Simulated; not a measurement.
**Be2Si: a listed cell, distorted in several ways**

How do energy, forces, pressure and gap of Be2Si change under moves of single atoms, further strains and shifts, distortions that keep the symmetry? Each case is one self-consistent run.

Program: an electronic-structure code. Level of theory: DFT PBEsol, scalar-relativistic, plane waves, PAW. These are calculated values, not measurements.

## (1) The system as given

It takes space group Fm-3m (No. 225, cubic). Conventional cell: a = 5.280 Å, b = 5.280 Å, c = 5.280 Å, α = 90.00°, β = 90.00°, γ = 90.00°. Be (site symmetry -43m) is surrounded by 4 Si at 2.29 Å. Si (site symmetry m-3m) has 8 Be at 2.29 Å as nearest neighbours.

Coordinates:

```cif
data_structure
_symmetry_space_group_name_H-M 'P 1'
_symmetry_Int_Tables_number 1
_cell_length_a 3.7335
_cell_length_b 3.7335
_cell_length_c 3.7335
_cell_angle_alpha 60.000
_cell_angle_beta 60.000
_cell_angle_gamma 60.000
_cell_volume 36.80
loop_
_atom_site_label
_atom_site_type_symbol
_atom_site_fract_x
_atom_site_fract_y
_atom_site_fract_z
_atom_site_occupancy
Be1 Be 0.75000 0.75000 0.75000 1
Be2 Be 0.25000 0.25000 0.25000 1
Si1 Si 0.00000 0.00000 0.00000 1
```

The structure comes from the Materials Project (structure only).

## (2) A change within the space group

The change: strain xx, yy, zz, yz, xz, xy = +1.0, +1.0, +1.0, +0.0, +0.0, +0.0 %.

input.yaml reads:

```yaml
crystal:
  lattice:
    - [0.0, 2.6656608, 2.6656608]
    - [2.6656608, 0.0, 2.6656608]
    - [2.6656608, 2.6656608, 0.0]
  atoms:
    - { symbol: Be, position: [0.75, 0.75, 0.75] }
    - { symbol: Be, position: [0.25, 0.25, 0.25] }
    - { symbol: Si, position: [0.0, 0.0, 0.0] }
basis:
  ecutwfc: 420
kpoints:
  mp_grid: { grid: [14, 14, 14] }
hamiltonian:
  xc: pbesol
scf:
  occupations: { method: gaussian, width: 0.1 }
output:
  forces: true
  stress: true
  eigenvalues: true
  populations: true
  write_density: true
  write_potential: true
  elf: true
  volumetric_format: npy
```

Started as:

```bash
dft run input.yaml --threads 1 --pin off --max-ram 1331MiB --backend cpu --events-out ev --progress --plain --runs-dir out
```

Log, cut to the lines that bear on the results:

```text
Warning: RAYON_NUM_THREADS=1 ignored (pool sized by the plan → 1); use --threads N
[...]
Pseudopotentials: kind: paw
Pseudopotential: Be, paw, valence charge 2, recommended cutoff 420 eV (normal), Be.paw
Pseudopotential: Si, paw, valence charge 4, recommended cutoff 420 eV (normal), Si.paw
Functional definition: PBEsol
[...]
Crystal: 3 atoms, lattice volume = 37.883 Å³
Basis set: ecut = 420 eV, 725 PW (Γ), exchange–correlation on 54×54×54 points (8 copies of the dense FFT grid, shifted against one another)
Bands: 8, of which v1, the nominal top of the filled ones, is band 4 counted from 1 (3 counted from 0)
Symmetry: 48 space group operations
Space group: Fm-3m (ITA 225), of the structure as read, at distance tolerance 3.4e-5 Å
k-points: 104 of 2744
[...]
SCF iter   1: F=—  HF=-801.488468 eV  |F-HF|=—  |Δ(HF+E_count)|=         —  Δρ=2.16e-3  dr2=2.96e-3  ethr=1.77e-3  ⟨swp⟩=5.4  Hψ=6835  notcnv=0
[...]
SCF iter   6: F=-801.488686 eV  HF=-801.488686 eV  |F-HF|=2.52e-11  |Δ(HF+E_count)|=   6.21e-8  Δρ=3.06e-7  dr2=1.69e-11  ethr=1.25e-9  ⟨swp⟩=9.1  Hψ=5405  notcnv=0
[...]
SCF converged after 6 iterations
Free energy (F): -801.488686 eV
[...]
E sigma→0 (E₀):  -801.487428 eV
Entropy (-TS):   -0.002515 eV (-0.838 meV/atom)
Fermi energy:    7.073572 eV
[...]
--- Forces (eV/Å), atoms counted from 1 ---
  atom   1  Be     0.00000000     0.00000000     0.00000000
  atom   2  Be     0.00000000     0.00000000     0.00000000
  atom   3  Si    -0.00000000     0.00000000    -0.00000000
[...]
--- Stress (GPa, compression-positive) ---
       -3.788471      -0.000000       0.000000
        0.000000      -3.788471       0.000000
        0.000000       0.000000      -3.788471
  P = ⅓ Tr σ = -3.7885 GPa (-37.885 kbar)
--- Band table (eV; the first three rows and the last of 104) ---
  k-point 0: bands = ["-4.8037", "7.5022", "7.5022", "7.5022", "7.8313", "7.8313", "7.8313", "12.7450"]
[...]
--- Löwdin populations: 3 sites ---
  site symbol       q [e]
     0     Be      0.6109
     1     Be      0.6109
     2     Si      6.0750
  spilling = 0.087891 (of n_electrons = 8.000000)
```

Wall time 6.6 s (1 thread of an x86-64 CPU, shared host); peak memory 0.35 GiB.

Site by site:

| atom | Löwdin electrons |
| --- | --- |
| Be1 | 0.61 |
| Be2 | 0.61 |
| Si3 | 6.08 |

The Löwdin counts miss 0.70 of the 8 electrons, which the atomic orbitals do not span, so they are no charges.

The maps below are laid out on this run's own conventional cell (a, b, c = 5.331, 5.331, 5.331 Å).

Density in a lattice plane of the grid's cell (edges 5.33 and 5.33 Å, at 0.250 of the third edge), which holds Be.

Ten even steps from '0' (0.08 e/Å³) to '9' (0.22 e/Å³):
```
888888888888888888888888
889999999998889999999998
889999899998889999899998
889985358998889985358998
889972027998889972027998
889985358998889985358998
889999899998889999899998
889999999998889999999998
888888888888888888888888
888888888888888888888888
888888888888888888888888
889999999998889999999998
889999899998889999899998
889985358998889985358998
889972027998889972027998
889985358998889985358998
889999899998889999899998
889999999998889999999998
888888888888888888888888
888888888888888888888888
```
Columns run along the first of these edges and rows up along the second, over one cell in 24 and 20 even steps from the bottom left corner. Atoms in the plane (fractional): Be at (0.25, 0.75), Be at (0.75, 0.25), Be at (0.25, 0.25), Be at (0.75, 0.75).

ELF in the same plane.

Ten even steps from ' ' (0.00) to '@' (0.59):
```
@@@@@@@@@@@@%%@@@@@@@@@@@@@@@@@@@@@@%%@@@@@@@@@@
@@@@@@@@%%######%%@@@@@@@@@@@@@@%%######%%@@@@@@
@@@@@@%%**--::--**%%@@@@@@@@@@%%**--::--++%%@@@@
@@@@%%**::      ::**%%@@@@@@%%**::      ::**%%@@
@@@@%%++..      ..++%%@@@@@@%%++..      ..++%%@@
@@@@%%**::      ::**%%@@@@@@%%**::      ::**%%@@
@@@@@@%%++--::--**%%@@@@@@@@@@%%**--::--**%%@@@@
@@@@@@@@%%######%%@@@@@@@@@@@@@@%%######%%@@@@@@
@@@@@@@@@@@@%%@@@@@@@@@@@@@@@@@@@@@@%%@@@@@@@@@@
@@@@@@@@@@@@@@@@@@@@@@@@@@@@@@@@@@@@@@@@@@@@@@@@
@@@@@@@@@@@@%%@@@@@@@@@@@@@@@@@@@@@@%%@@@@@@@@@@
@@@@@@@@%%######%%@@@@@@@@@@@@@@%%######%%@@@@@@
@@@@@@%%**--::--++%%@@@@@@@@@@%%**--::--**%%@@@@
@@@@%%**::      ::**%%@@@@@@%%**::      ::**%%@@
@@@@%%++..      ..++%%@@@@@@%%++..      ..++%%@@
@@@@%%**::      ::**%%@@@@@@%%**::      ::**%%@@
@@@@@@%%**--::--**%%@@@@@@@@@@%%++--::--**%%@@@@
@@@@@@@@%%######%%@@@@@@@@@@@@@@%%######%%@@@@@@
@@@@@@@@@@@@%%@@@@@@@@@@@@@@@@@@@@@@%%@@@@@@@@@@
@@@@@@@@@@@@@@@@@@@@@@@@@@@@@@@@@@@@@@@@@@@@@@@@
```
Columns run along the first of these edges and rows up along the second, over one cell in 24 and 20 even steps from the bottom left corner. Atoms in the plane (fractional): Be at (0.25, 0.75), Be at (0.75, 0.25), Be at (0.25, 0.25), Be at (0.75, 0.75).

Both are smooth fields of the valence electrons: close to the nuclei they are not physical.

Outside the cores ELF peaks at 0.83 on the Si–Be line, 1.1 Å from Si.

## (3) Changed: starting moments, mp_grid.grid [11, 11, 11], occupations.method cold, occupations.width 0.15, spin_polarized true

input.yaml reads:

```yaml
crystal:
  lattice:
    - [0.0, 2.6656608, 2.6656608]
    - [2.6656608, 0.0, 2.6656608]
    - [2.6656608, 2.6656608, 0.0]
  atoms:
    - { symbol: Be, position: [0.75, 0.75, 0.75], spin: 0.2 }
    - { symbol: Be, position: [0.25, 0.25, 0.25], spin: 0.2 }
    - { symbol: Si, position: [0.0, 0.0, 0.0], spin: 0.2 }
basis:
  ecutwfc: 420
kpoints:
  mp_grid: { grid: [11, 11, 11] }
hamiltonian:
  xc: pbesol
scf:
  occupations: { method: cold, width: 0.15 }
output:
  forces: true
  eigenvalues: true
  stress: true
magnetization:
  spin_polarized: true
```

Started as:

```bash
dft run input.yaml --threads 1 --pin off --max-ram 1331MiB --backend cpu --events-out ev --progress --plain --runs-dir out
```

Log, cut to the lines that bear on the results:

```text
Warning: RAYON_NUM_THREADS=1 ignored (pool sized by the plan → 1); use --threads N
[...]
[... 4 set-up lines as earlier in the session ...]
[...]
Crystal: 3 atoms, lattice volume = 37.883 Å³
Basis set: ecut = 420 eV, 725 PW (Γ), exchange–correlation on 54×54×54 points (8 copies of the dense FFT grid, shifted against one another)
Bands: 9, of which v1, the nominal top of the filled ones, is band 4 counted from 1 (3 counted from 0)
[... 2 set-up lines as earlier in the session ...]
Magnetic group: BNS 225.116 (UNI 1618), of the structure as read, at distance tolerance 3.4e-5 Å
k-points: 56 of 1331
[...]
Starting moments: Σ|m| = 0.6 μB on 3 of 3 sites
[...]
WARN: the starting moments were not kept: the SCF closed with an absolute magnetisation of 1.3e-6 μB, where they sum to 0.6 μB in size (3 sites). That is at most 0.1 of that sum. Measured as dr2_m measures the in/out step, that magnetisation stands 1.6e-13 eV from none, at or under the [...]
SCF converged after 13 iterations
Magnetization: -0.0000 μB (4.0000 up, 4.0000 down)
Absolute magnetization: 0.0000 μB (∫|ρ↑−ρ↓|, with the PAW one-centre terms)
Spin contamination: 0.0000 ħ² per cell (⟨S²⟩ above its minimum at these occupations)
Per-site moments (μB) at R_I (Å): [(2.0257202617608494e-8, 0.9522686129023441), (2.025720260788718e-8, 0.9522686129023443), (-3.687277053540305e-7, 0.9522686129023441)]
Free energy (F): -801.489218 eV
[...]
E sigma→0 (E₀):  -801.488870 eV
Entropy (-TS):   -0.001045 eV (-0.348 meV/atom)
Fermi energy:    7.041366 eV
[...]
--- Forces (eV/Å), atoms counted from 1 ---
  atom   1  Be     0.00000000     0.00000000    -0.00000000
  atom   2  Be     0.00000000     0.00000000    -0.00000000
  atom   3  Si    -0.00000000     0.00000000     0.00000000
[...]
--- Stress (GPa, compression-positive) ---
       -3.836809      -0.000000       0.000000
       -0.000000      -3.836809       0.000000
        0.000000       0.000000      -3.836809
  P = ⅓ Tr σ = -3.8368 GPa (-38.368 kbar)
--- Band table (eV; the first three rows and the last of 112) ---
  k-point 0 ↑: bands = ["-4.8030", "7.5022", "7.5022", "7.5022", "7.8325", "7.8325", "7.8325", "12.7461", "14.1665"]
[...]
```

It took 7.8 s on 1 thread of an x86-64 CPU, shared host; peak memory 0.33 GiB.

| run | ending | energy change | pressure (GPa) | gap (eV) | force (eV/Å) | cycles | time |
| --- | --- | --- | --- | --- | --- | --- | --- |
| step 2 | converged | 0 | -3.8 | 0.00 | 0.00 | 6 | 6.6 s |
| variant | converged | -0.5 meV/atom (σ→0) | -3.8 | 0.00 | 0.00 | 13 | 7.8 s |

With the changed spin polarisation, k-point mesh and smearing the energy stays within 0.5 meV/atom: no moment survives, so both runs end on the same non-magnetic state.

## (4) A change within the space group

What differs from the listed cell: strain xx, yy, zz, yz, xz, xy = -1.7, -1.7, -1.7, +0.0, +0.0, +0.0 %.

Changes to input.yaml since step 2:

```diff
@@ -2,5 +2,5 @@
   lattice:
-    - [0.0, 2.6656608, 2.6656608]
-    - [2.6656608, 0.0, 2.6656608]
-    - [2.6656608, 2.6656608, 0.0]
+    - [0.0, 2.59578, 2.59578]
+    - [2.59578, 0.0, 2.59578]
+    - [2.59578, 2.59578, 0.0]
   atoms:
@@ -21,3 +21,2 @@
   eigenvalues: true
-  populations: true
   write_density: true
```

Started as:

```bash
dft run input.yaml --threads 1 --pin off --max-ram 1331MiB --backend cpu --events-out ev --progress --plain --runs-dir out
```

Log, cut to the lines that bear on the results:

```text
Warning: RAYON_NUM_THREADS=1 ignored (pool sized by the plan → 1); use --threads N
[...]
[... 4 set-up lines as earlier in the session ...]
[...]
Crystal: 3 atoms, lattice volume = 34.981 Å³
Basis set: ecut = 420 eV, 701 PW (Γ), exchange–correlation on 50×50×50 points (8 copies of the dense FFT grid, shifted against one another)
Bands: 8, of which v1, the nominal top of the filled ones, is band 4 counted from 1 (3 counted from 0)
[... 1 set-up line as earlier in the session ...]
Space group: Fm-3m (ITA 225), of the structure as read, at distance tolerance 3.3e-5 Å
k-points: 104 of 2744
[...]
SCF iter   1: F=—  HF=-801.488123 eV  |F-HF|=—  |Δ(HF+E_count)|=         —  Δρ=2.04e-3  dr2=2.20e-3  ethr=1.77e-3  ⟨swp⟩=5.2  Hψ=6823  notcnv=0
[...]
SCF iter   6: F=-801.488595 eV  HF=-801.488595 eV  |F-HF|=1.64e-8  |Δ(HF+E_count)|=   2.56e-7  Δρ=6.39e-6  dr2=2.46e-8  ethr=1.25e-9  ⟨swp⟩=6.0  Hψ=4551  notcnv=0
[...]
SCF converged after 6 iterations
Free energy (F): -801.488595 eV
[...]
E sigma→0 (E₀):  -801.487242 eV
Entropy (-TS):   -0.002705 eV (-0.902 meV/atom)
Fermi energy:    7.898284 eV
[...]
--- Forces (eV/Å), atoms counted from 1 ---
  atom   1  Be     0.00000000    -0.00000000     0.00000000
  atom   2  Be     0.00000000    -0.00000000    -0.00000000
  atom   3  Si    -0.00000000    -0.00000000    -0.00000000
[...]
--- Stress (GPa, compression-positive) ---
        4.283740      -0.000000       0.000000
       -0.000000       4.283740      -0.000000
       -0.000000       0.000000       4.283740
  P = ⅓ Tr σ = 4.2837 GPa (42.837 kbar)
--- Band table (eV; the first three rows and the last of 104) ---
  k-point 0: bands = ["-4.5265", "8.1925", "8.1925", "8.1925", "8.7437", "8.7437", "8.7437", "14.3364"]
[...]
```

Run time: 5.9 s. Hardware: 1 thread of an x86-64 CPU, shared host; peak memory 0.34 GiB.

Axes a, b and c in the maps are those of this run's conventional cell (a, b, c = 5.192, 5.192, 5.192 Å).

Density in a lattice plane of the grid's cell (edges 5.19 and 5.19 Å, at 0.250 of the third edge), which holds Be.

Ten even steps from ' ' (0.08 e/Å³) to '@' (0.24 e/Å³):
```
%%%%%%@@@@@@@@@@@@@@%%%%%%%%%%@@@@@@@@@@@@@@%%%%
%%%%@@@@@@@@@@@@@@@@@@%%%%%%@@@@@@@@@@@@@@@@@@%%
%%@@@@@@@@%%%%%%@@@@@@@@%%@@@@@@@@%%%%%%@@@@@@@@
%%@@@@@@%%==--==%%@@@@@@%%@@@@@@%%==--==%%@@@@@@
%%%%@@@@**::  ::**@@@@%%%%%%@@@@**::  ::**@@@@%%
%%@@@@@@%%==--==%%@@@@@@%%@@@@@@%%==--==%%@@@@@@
%%@@@@@@@@%%%%%%@@@@@@@@%%@@@@@@@@%%%%%%@@@@@@@@
%%%%@@@@@@@@@@@@@@@@@@%%%%%%@@@@@@@@@@@@@@@@@@%%
%%%%%%@@@@@@@@@@@@@@%%%%%%%%%%@@@@@@@@@@@@@@%%%%
%%%%%%%%%%%%%%%%%%%%%%%%%%%%%%%%%%%%%%%%%%%%%%%%
%%%%%%@@@@@@@@@@@@@@%%%%%%%%%%@@@@@@@@@@@@@@%%%%
%%%%@@@@@@@@@@@@@@@@@@%%%%%%@@@@@@@@@@@@@@@@@@%%
%%@@@@@@@@%%%%%%@@@@@@@@%%@@@@@@@@%%%%%%@@@@@@@@
%%@@@@@@%%==--==%%@@@@@@%%@@@@@@%%==--==%%@@@@@@
%%%%@@@@**::  ::**@@@@%%%%%%@@@@**::  ::**@@@@%%
%%@@@@@@%%==--==%%@@@@@@%%@@@@@@%%==--==%%@@@@@@
%%@@@@@@@@%%%%%%@@@@@@@@%%@@@@@@@@%%%%%%@@@@@@@@
%%%%@@@@@@@@@@@@@@@@@@%%%%%%@@@@@@@@@@@@@@@@@@%%
%%%%%%@@@@@@@@@@@@@@%%%%%%%%%%@@@@@@@@@@@@@@%%%%
%%%%%%%%%%%%%%%%%%%%%%%%%%%%%%%%%%%%%%%%%%%%%%%%
```
Columns run along the first of these edges and rows up along the second, over one cell in 24 and 20 even steps from the bottom left corner. Atoms in the plane (fractional): Be at (0.25, 0.75), Be at (0.75, 0.25), Be at (0.25, 0.25), Be at (0.75, 0.75).

ELF in the same plane.

Ten even steps from '0' (0.00) to '9' (0.60):
```
999999999999999999999999
999987678999999987678999
999853235899999853235899
998520002589998520002589
998410001489998410001489
998520002589998520002589
999853235899999853235899
999987678999999987678999
999999999999999999999999
999999999999999999999999
999999999999999999999999
999987678999999987678999
999853235899999853235899
998520002589998520002589
998410001489998410001489
998520002589998520002589
999853235899999853235899
999987678999999987678999
999999999999999999999999
999999999999999999999999
```
Columns run along the first of these edges and rows up along the second, over one cell in 24 and 20 even steps from the bottom left corner. Atoms in the plane (fractional): Be at (0.25, 0.75), Be at (0.75, 0.25), Be at (0.25, 0.25), Be at (0.75, 0.75).

Both are smooth fields of the valence electrons: close to the nuclei they are not physical.

Outside the cores ELF peaks at 0.83 on the Si–Be line, 1.0 Å from Si.

## (5) A distortion that keeps the symmetry

What differs from the listed cell: strain xx, yy, zz, yz, xz, xy = +2.6, +2.6, +2.6, +0.0, +0.0, +0.0 %.

Changes to input.yaml since step 4:

```diff
@@ -2,5 +2,5 @@
   lattice:
-    - [0.0, 2.59578, 2.59578]
-    - [2.59578, 0.0, 2.59578]
-    - [2.59578, 2.59578, 0.0]
+    - [0.0, 2.7075312, 2.7075312]
+    - [2.7075312, 0.0, 2.7075312]
+    - [2.7075312, 2.7075312, 0.0]
   atoms:
@@ -21,5 +21 @@
   eigenvalues: true
-  write_density: true
-  write_potential: true
-  elf: true
-  volumetric_format: npy
```

Started as:

```bash
dft run input.yaml --threads 1 --pin off --max-ram 1331MiB --backend cpu --events-out ev --progress --plain --runs-dir out
```

Log, cut to the lines that bear on the results:

```text
Warning: RAYON_NUM_THREADS=1 ignored (pool sized by the plan → 1); use --threads N
[...]
[... 4 set-up lines as earlier in the session ...]
[...]
Crystal: 3 atoms, lattice volume = 39.696 Å³
Basis set: ecut = 420 eV, 749 PW (Γ), exchange–correlation on 54×54×54 points (8 copies of the dense FFT grid, shifted against one another)
Bands: 8, of which v1, the nominal top of the filled ones, is band 4 counted from 1 (3 counted from 0)
[... 2 set-up lines as earlier in the session ...]
k-points: 104 of 2744
[...]
SCF iter   1: F=—  HF=-801.423894 eV  |F-HF|=—  |Δ(HF+E_count)|=         —  Δρ=2.43e-3  dr2=4.17e-3  ethr=1.77e-3  ⟨swp⟩=5.6  Hψ=6843  notcnv=0
[...]
SCF iter   6: F=-801.423785 eV  HF=-801.423785 eV  |F-HF|=2.01e-10  |Δ(HF+E_count)|=   5.54e-8  Δρ=8.88e-7  dr2=5.08e-10  ethr=6.32e-10  ⟨swp⟩=2.5  Hψ=3006  notcnv=0
[...]
SCF converged after 6 iterations
Free energy (F): -801.423785 eV
[...]
E sigma→0 (E₀):  -801.422638 eV
Entropy (-TS):   -0.002294 eV (-0.765 meV/atom)
Fermi energy:    6.609590 eV
[...]
--- Forces (eV/Å), atoms counted from 1 ---
  atom   1  Be     0.00000000    -0.00000000     0.00000000
  atom   2  Be     0.00000000    -0.00000000     0.00000000
  atom   3  Si    -0.00000000     0.00000000    -0.00000000
[...]
--- Stress (GPa, compression-positive) ---
       -7.540247      -0.000000      -0.000000
        0.000000      -7.540247       0.000000
       -0.000000       0.000000      -7.540247
  P = ⅓ Tr σ = -7.5402 GPa (-75.402 kbar)
--- Band table (eV; the first three rows and the last of 104) ---
  k-point 0: bands = ["-4.9536", "7.1148", "7.1148", "7.1148", "7.3265", "7.3265", "7.3265", "11.8483"]
[...]
```

Wall time 5.1 s (1 thread of an x86-64 CPU, shared host); peak memory 0.34 GiB.

## (6) Variant: occupations.method fermi_dirac, occupations.width 0.01

Changes to input.yaml since step 5:

```diff
@@ -16,6 +16,6 @@
 scf:
-  occupations: { method: gaussian, width: 0.1 }
+  occupations: { method: fermi_dirac, width: 0.01 }
 output:
   forces: true
+  eigenvalues: true
   stress: true
-  eigenvalues: true
```

Started as:

```bash
dft run input.yaml --threads 1 --pin off --max-ram 1331MiB --backend cpu --events-out ev --progress --plain --runs-dir out
```

Log, cut to the lines that bear on the results:

```text
Warning: RAYON_NUM_THREADS=1 ignored (pool sized by the plan → 1); use --threads N
[...]
[... 4 set-up lines as earlier in the session ...]
[...]
Crystal: 3 atoms, lattice volume = 39.696 Å³
Basis set: ecut = 420 eV, 749 PW (Γ), exchange–correlation on 54×54×54 points (8 copies of the dense FFT grid, shifted against one another)
Bands: 8, of which v1, the nominal top of the filled ones, is band 4 counted from 1 (3 counted from 0)
[... 2 set-up lines as earlier in the session ...]
k-points: 104 of 2744
[...]
SCF iter   1: F=—  HF=-801.422927 eV  |F-HF|=—  |Δ(HF+E_count)|=         —  Δρ=2.40e-3  dr2=4.05e-3  ethr=1.77e-3  ⟨swp⟩=6.1  Hψ=7225  notcnv=0
[...]
SCF iter   6: F=-801.422844 eV  HF=-801.422844 eV  |F-HF|=1.72e-11  |Δ(HF+E_count)|=  1.20e-10  Δρ=2.58e-7  dr2=3.72e-11  ethr=5.80e-11  ⟨swp⟩=2.0  Hψ=2785  notcnv=0
[...]
SCF converged after 6 iterations
Free energy (F): -801.422844 eV
[...]
E sigma→0 (E₀):  -801.422773 eV
Entropy (-TS):   -0.000141 eV (-0.047 meV/atom)
Fermi energy:    6.591493 eV
[...]
--- Forces (eV/Å), atoms counted from 1 ---
  atom   1  Be     0.00000000    -0.00000000    -0.00000000
  atom   2  Be     0.00000000    -0.00000000     0.00000000
  atom   3  Si    -0.00000000     0.00000000    -0.00000000
[...]
--- Stress (GPa, compression-positive) ---
       -7.528138      -0.000000      -0.000000
       -0.000000      -7.528138       0.000000
        0.000000      -0.000000      -7.528138
  P = ⅓ Tr σ = -7.5281 GPa (-75.281 kbar)
--- Band table (eV; the first three rows and the last of 104) ---
  k-point 0: bands = ["-4.9532", "7.1148", "7.1148", "7.1148", "7.3273", "7.3273", "7.3273", "11.8490"]
[...]
```

It took 5.4 s on 1 thread of an x86-64 CPU, shared host; peak memory 0.34 GiB.

| run | ending | energy change | pressure (GPa) | gap (eV) | force (eV/Å) | cycles | time |
| --- | --- | --- | --- | --- | --- | --- | --- |
| step 5 | converged | 0 | -7.5 | 0.00 | 0.00 | 6 | 5.1 s |
| variant | converged | 0.0 meV/atom (σ→0) | -7.5 | 0.00 | 0.00 | 6 | 5.4 s |

Changing the smearing hardly moves the energy: 0.0 meV/atom.

(Continued in part 2 of 2.)
